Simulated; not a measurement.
# FGeH₄Si radical: single points with varied inputs, part 2 of 2

Gaussian basis; the settings change from run to run.

## Step 7: PBE/aug-cc-pVTZ

Options: a grid of angular degree 23, D3(BJ) with three-body dispersion.

in.yaml

```yaml
crystal:
  periodic: [false, false, false]
  atoms:
    - {symbol: F, position_ang: [-0.828176, -1.797623, 1.409514]}
    - {symbol: Si, position_ang: [-0.880442, -1.140528, -0.059400]}
    - {symbol: Ge, position_ang: [0.333818, 0.913359, -0.081629]}
    - {symbol: H, position_ang: [-0.325397, -2.158692, -1.001662]}
    - {symbol: H, position_ang: [0.289651, 1.465152, -1.516011]}
    - {symbol: H, position_ang: [-0.331014, 1.924656, 0.863104]}
    - {symbol: H, position_ang: [1.802660, 0.725477, 0.340384]}
basis:
  gaussian: {orbitals: aug-cc-pVTZ, final_grid: {core_spheres: 8, valence_spheres: 7, degree: 23}}
magnetization: {spin_polarized: true, initial_magnetization: 1}
hamiltonian: {xc: {name: PBE}, dispersion: d3bjatm}
output: {forces: true}
```

Run with:

```
$ dft run in.yaml --threads 4 --pin off --events-out ev --progress --plain --max-ram 10444MiB
```

The log of the run (excerpt; [...] marks lines left out):

```text
Functional definition: PBE
  name "PBE"
  cite "Perdew, Burke & Ernzerhof, Phys. Rev. Lett. 77, 3865 (1996) doi:10.1103/PhysRevLett.77.3865"
  parent pbe
[...]
1231 factors; their error is unknown
[...]
mean field -67165.04591972 eV, -2468.2699114464 hartree, gradient 3.9e-5 eV, S^2 0.752646; 0 other end points of the search recorded, 0 dependent functions left out
[...]
reference -67165.04600152 eV, -2468.2699144527 hartree; 30, 29 occupied and 217, 218 virtual orbitals, 1231 factors
Total energy: -67165.17321737 eV, -2468.2745895489 hartree
Atom 0 at    -0.828176    -1.797623     1.409514 Å, force     0.030805    -0.406291     0.877039 eV/Å
Atom 1 at    -0.880442    -1.140528    -0.059400 Å, force    -0.203140     0.444628    -0.724858 eV/Å
Atom 2 at     0.333818     0.913359    -0.081629 Å, force    -0.003965     0.013464    -0.000773 eV/Å
Atom 3 at    -0.325397    -2.158692    -1.001662 Å, force     0.091092    -0.176472    -0.150199 eV/Å
Atom 4 at     0.289651     1.465152    -1.516011 Å, force    -0.005048     0.047734    -0.121235 eV/Å
Atom 5 at    -0.331014     1.924656     0.863104 Å, force    -0.053249     0.088659     0.078087 eV/Å
Atom 6 at     1.802660     0.725477     0.340384 Å, force     0.143504    -0.011722     0.041939 eV/Å
Dipole moment:     0.043724     0.128068    -0.188985 e Å
```

Wall time 1 s (4 threads of AMD EPYC 9R45, shared host).

Largest force 0.967 eV/Å, dipole 1.12 D, ⟨S²⟩ 0.753.

## Step 8: CCSD/cc-pVDZ

This run has 2 DIIS vectors, the search for lower states set to off.

in.yaml, as its differences from that of step 7:

```diff
@@ -11,5 +11,6 @@
 basis:
-  gaussian: {orbitals: aug-cc-pVTZ, final_grid: {core_spheres: 8, valence_spheres: 7, degree: 23}}
+  gaussian: {orbitals: cc-pVDZ}
 magnetization: {spin_polarized: true, initial_magnetization: 1}
-hamiltonian: {xc: {name: PBE}, dispersion: d3bjatm}
-output: {forces: true}
+hamiltonian: {xc: {name: HF}}
+correlation: {method: ccsd, diis_vectors: 2}
+scf: {lower_state_search: off}
```

Launched as before.

The log of the run (excerpt; [...] marks lines left out):

```text
Functional definition: HF
  name "HF"
  cite "Fock, Z. Phys. 61, 126 (1930) doi:10.1007/BF01340294"
  parent pbe
[...]
811 factors; integrals over basis functions are off by at most 1.1e-3 eV
[...]
mean field -67104.42408193 eV, -2466.0420999986 hartree, gradient 3.5e-6 eV, S^2 0.756357; 0 other end points of the search recorded, 0 dependent functions left out
15 core orbitals not correlated: weight in the atoms' cores, before any rotation towards them, 1.000 or more for the frozen orbitals, at most 0.000 for the correlated occupied ones
reference -67104.42408193 eV, -2466.0420999986 hartree; 15, 14 occupied and 49, 50 virtual orbitals, 811 factors
second order -10.51306951 eV of doubles, -0.00000000 eV of singles
cycle   1  -11.13574460 eV  change   -6.2e-1 eV  update   9.1e-2
[...]
cycle  12  -11.59324761 eV  change    2.6e-6 eV  update   2.9e-5
Total energy: -67116.01732954 eV, -2466.4681439900 hartree
Checks for a lower state left out: stability, starts, cluster_reference, orbital_swaps, neighbouring_geometries, increment
```

Wall time 1.3 s (4 threads of AMD EPYC 9R45, shared host).

⟨S²⟩ 0.756, T1 0.012.

## Step 9: wB97X/6-31G*

This run has atoms shaken by 0.08 Å, a grid of angular degree 23.

in.yaml

```yaml
crystal:
  periodic: [false, false, false]
  atoms:
    - {symbol: F, position_ang: [-0.816988, -1.623349, 1.552380]}
    - {symbol: Si, position_ang: [-0.871840, -1.074845, -0.087614]}
    - {symbol: Ge, position_ang: [0.311252, 0.886212, -0.026745]}
    - {symbol: H, position_ang: [-0.278236, -2.266409, -1.045620]}
    - {symbol: H, position_ang: [0.294190, 1.587580, -1.514615]}
    - {symbol: H, position_ang: [-0.334114, 1.861179, 0.913650]}
    - {symbol: H, position_ang: [1.847775, 0.633361, 0.303802]}
basis:
  gaussian: {orbitals: "6-31G*", final_grid: {core_spheres: 8, valence_spheres: 7, degree: 23}}
magnetization: {spin_polarized: true, initial_magnetization: 1}
hamiltonian: {xc: {name: wB97X}}
output: {forces: true}
```

The command is unchanged.

The log of the run (excerpt; [...] marks lines left out):

```text
Functional definition: wB97X
  name "wB97X"
  cite "Chai & Head-Gordon, J. Chem. Phys. 128, 084106 (2008) doi:10.1063/1.2834918"
  cite "Becke, J. Chem. Phys. 107, 8554 (1997) doi:10.1063/1.475007"
[...]
  # The coefficients of nought are those of the uniform gas.
[...]
      + exact_x_lr(omega)
[...]
      + integral(e_c_pw_opposite_spin*poly(b97_u_opposite, 1, cos1, cos2, cos3, cos4))
730 factors; integrals over basis functions are off by at most 7.5e-4 eV
201 factors; integrals over basis functions are off by at most 3.3e-6 eV
[...]
mean field -67169.54629662 eV, -2468.4352972470 hartree, gradient 3.9e-5 eV, S^2 0.752920; 0 other end points of the search recorded, 0 dependent functions left out
[...]
reference -67169.54626368 eV, -2468.4352960366 hartree; 30, 29 occupied and 47, 48 virtual orbitals, 730 factors
Total energy: -67169.54626368 eV, -2468.4352960366 hartree
Atom 0 at    -0.816988    -1.623349     1.552380 Å, force    -0.104778     0.661427    -2.429643 eV/Å
Atom 1 at    -0.871840    -1.074845    -0.087614 Å, force     0.089176    -3.033517     1.373183 eV/Å
Atom 2 at     0.311252     0.886212    -0.026745 Å, force     1.639382     1.061400    -1.857948 eV/Å
Atom 3 at    -0.278236    -2.266409    -1.045620 Å, force    -0.612812     1.440598     1.162321 eV/Å
Atom 4 at     0.294190     1.587580    -1.514615 Å, force    -0.032371    -0.649120     1.251460 eV/Å
Atom 5 at    -0.334114     1.861179     0.913650 Å, force    -0.186846     0.360683     0.511061 eV/Å
Atom 6 at     1.847775     0.633361     0.303802 Å, force    -0.791751     0.158529    -0.010434 eV/Å
Dipole moment:    -0.003303     0.185702    -0.266847 e Å
```

Wall time 0.65 s (4 threads of AMD EPYC 9R45, shared host).

Largest force 3.331 eV/Å, dipole 1.56 D, ⟨S²⟩ 0.753.

## Step 10: CCSD/6-31G

Options: charge +1, multiplicity 1, unrestricted orbitals, atoms shaken by 0.15 Å, relativity set to none.

in.yaml

```yaml
crystal:
  periodic: [false, false, false]
  atoms:
    - {symbol: F, position_ang: [-0.869782, -1.846333, 1.266777]}
    - {symbol: Si, position_ang: [-0.928451, -1.512793, -0.158599]}
    - {symbol: Ge, position_ang: [0.257702, 0.747486, -0.147183]}
    - {symbol: H, position_ang: [-0.179427, -2.037463, -0.815763]}
    - {symbol: H, position_ang: [0.375851, 1.596070, -1.591391]}
    - {symbol: H, position_ang: [-0.097914, 1.743667, 0.627529]}
    - {symbol: H, position_ang: [1.958089, 0.783705, 0.188659]}
basis:
  gaussian: {orbitals: 6-31G}
total_charge: 1
magnetization: {spin_polarized: true, initial_magnetization: 0}
hamiltonian: {xc: {name: HF}, pseudopotentials: {relativity: none}}
correlation: {method: ccsd}
```

Launched as before.

The log of the run (excerpt; [...] marks lines left out):

```text
Functional definition: HF
  name "HF"
  cite "Fock, Z. Phys. 61, 126 (1930) doi:10.1007/BF01340294"
  parent pbe
[...]
594 factors; integrals over basis functions are off by at most 7.1e-4 eV
[...]
mean field -67079.48695932 eV, -2465.1256776458 hartree, gradient 1.4e-6 eV, S^2 0.281524; 9 other end points of the search recorded, 0 dependent functions left out
determinant -67079.48695932 eV, -2465.1256776458 hartree, with singles and doubles -67090.40024874 eV, -2465.5267336347 hartree
determinant -67078.35022513 eV, -2465.0839034348 hartree, with singles and doubles -67088.60211197 eV, -2465.4606533272 hartree
determinant -67079.45191830 eV, -2465.1243899119 hartree, with singles and doubles -67090.44964228 eV, -2465.5285488135 hartree
15 core orbitals not correlated: weight in the atoms' cores, before any rotation towards them, 1.000 or more for the frozen orbitals, at most 0.000 for the correlated occupied ones
reference -67079.48695932 eV, -2465.1256776458 hartree; 14, 14 occupied and 30, 30 virtual orbitals, 594 factors
second order -10.32746684 eV of doubles, -0.00000000 eV of singles
cycle   1  -10.92118121 eV  change   -7.9e-3 eV  update   1.0e-2
[...]
cycle  11  -10.95231034 eV  change   -2.1e-5 eV  update   2.4e-5
Total energy: -67090.43926967 eV, -2465.5281676272 hartree
```

Run time: 2.4 s. Hardware: 4 threads of AMD EPYC 9R45, shared host.

⟨S²⟩ 0.282, T1 0.041 (high: a single determinant is a poor start). The spin excess of 0.28 shows a contaminated determinant.

## Step 11: All runs side by side

```tsv
level	charge	multiplicity	geometry	functions	energy (eV)	time
B2PLYP/def2-TZVPD	-1	1	scaled	173	-67164.025	8 s
B2GP-PLYP/def2-TZVPD	1	1	shaken	173	-67146.323	7.5 s
BHLYP/cc-pVTZ-DK	0	4	relaxed, point charge	163	-67783.394	1.6 s
r2SCAN50/x2c-TZVPPall	0	2	relaxed	177	-67786.713	6.5 s
r2SCANh/STO-3G	0	2	scaled	36	-66396.069	0.75 s
PBE/aug-cc-pVTZ	0	2	relaxed	247	-67165.173	1 s
CCSD/cc-pVDZ	0	2	relaxed	79	-67116.017	1.3 s
wB97X/6-31G*	0	2	shaken	77	-67169.546	0.65 s
CCSD/6-31G	1	1	shaken	59	-67090.439	2.4 s
```

## Step 12: Summary of results

This closing draws on all 2 parts.

```
                                         quantity                   value
                                             runs                       9
                                         quickest    wB97X/6-31G*, 0.65 s
                                          slowest  B2PLYP/def2-TZVPD, 8 s
spread of total energies, same state and geometry                670.7 eV
                  dipole, same state and geometry          1.12 to 1.27 D
```

In words: Run time spans a factor of 12, from wB97X/6-31G* to B2PLYP/def2-TZVPD. The jobs differ in tasks and options as well as level. Total energies at one charge and spin differ by 671 eV between levels, so only differences within one level mean anything. Some of these runs are scalar-relativistic and others not, which shifts the totals of all-electron atoms past neon by several eV an atom and more; core potentials, where a basis has them, take the core out of the total altogether. At the PBE0-D4/def2-TZVP geometry and in the same state, the sound runs without point charges leave forces up to 0.97 eV/Å (PBE/aug-cc-pVTZ), against 4.7 eV/Å where the atoms were moved.
